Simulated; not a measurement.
## PdPtAu: the effect of target pressure

Crystal: PdPtAu.

```
Au Pt Pd
1.0
     2.84952    0.00000    0.00000
    -1.42476    2.46775    0.00000
     0.00000    0.00000    6.98638
Au Pt Pd
1 1 1
Cartesian
  0.0000 1.6452 0.0206
  1.4248 0.8226 4.6047
  0.0000 0.0000 2.3611
```

The cell comes from a database or a generator and needn't be the stable form of this composition.

Alike in all runs:

```yaml
Program: an electronic-structure code
Task: relaxation of cell and atoms
Functional: PBEsol
Potentials_or_basis: built-in PAW
Cutoff: "420 eV (not typed: the program's choice for these potentials)"
k_mesh: 11 × 11 × 4
Occupations: fermi-dirac, width 0.05 eV
Spin: no spin polarisation
```

Each run relaxes the cell or the atoms first.

```tsv
target pressure	relaxed volume (Å³/atom)
0 GPa	15.47
2 GPa	15.33
5 GPa	15.14
10 GPa	14.85
20 GPa	?
30 GPa	13.96
```

**Question.** What does the run with target pressure 20 GPa give?

**Answer.** Relaxed volume 14.37 Å³/atom.

Worked out: In Murnaghan's law V^(-B') rises as a straight line in P. The other rows fit best with B' = 5.4, V0 = 15.47 Å³/atom and B0 = 219 GPa, which gives 14.36 Å³/atom at 20 GPa, against the run's 14.37.

Caveats: the plane-wave basis is chosen anew once the cell has moved, so the energies of steps on either side of that aren't comparable; the PAW data sets come from PBE, with cores solved anew for the run's functional, which leaves a small shift of forces and pressure.

Timing: 6 timed runs behind this (PBEsol cell relaxation; inputs of 3 atoms) took 22 to 46 s of wall time each (median 40 s), on 2 threads of Arm Neoverse V1. Launch command: `dft run input.yaml --threads 2 --pin off --max-ram 5632MiB --backend cpu --events-out ev --progress --plain --runs-dir out`. The hosts were shared with other jobs. The program was a development build.
